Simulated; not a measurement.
**BP: energy and stress against strain**

Method: DFT PBEsol, scalar-relativistic, plane waves, PAW.

**1. The structure to begin with**

The structure is hexagonal, space group P6_3mc (No. 186). Conventional cell: a = 3.188 Å, b = 3.188 Å, c = 5.290 Å, α = 90.00°, β = 90.00°, γ = 120.00°. B (site symmetry 3m) is surrounded by 4 P at 1.96 to 1.98 Å. Around P (site symmetry 3m) lie 4 B at 1.96 to 1.98 Å.

Structure file:

```
CELL_PARAMETERS angstrom
3.18832 0.00000 0.00000
-1.59416 2.76116 0.00000
0.00000 0.00000 5.29007
ATOMIC_POSITIONS crystal
B 0.66667 0.33333 0.50041
B 0.33333 0.66667 0.00041
P 0.66667 0.33333 0.87459
P 0.33333 0.66667 0.37459
```

It goes back to a database entry, which need not be the stable form.

No relaxation comes first: the listed cell is the starting point.

**2. The undisturbed cell**

input.yaml reads:

```yaml
crystal:
  lattice:
    - [3.1883156361, 0.0, 0.0]
    - [-1.5941578181, 2.7611623362, 0.0]
    - [0.0, 0.0, 5.29007353]
  atoms:
    - { symbol: B, position: [0.6666666667, 0.3333333333, 0.50040734] }
    - { symbol: B, position: [0.3333333333, 0.6666666667, 0.00040734] }
    - { symbol: P, position: [0.6666666667, 0.3333333333, 0.87459266] }
    - { symbol: P, position: [0.3333333333, 0.6666666667, 0.37459266] }
basis:
  ecutwfc: 420
kpoints:
  mp_grid: { grid: [12, 12, 6] }
hamiltonian:
  xc: pbesol
scf:
  occupations: { method: gaussian, width: 0.05 }
output:
  forces: true
  stress: true
  eigenvalues: true
```

What time and memory should one allow on 1 thread of an Arm CPU, shared host?

About 3.9 s, with a peak of 0.33 GiB.
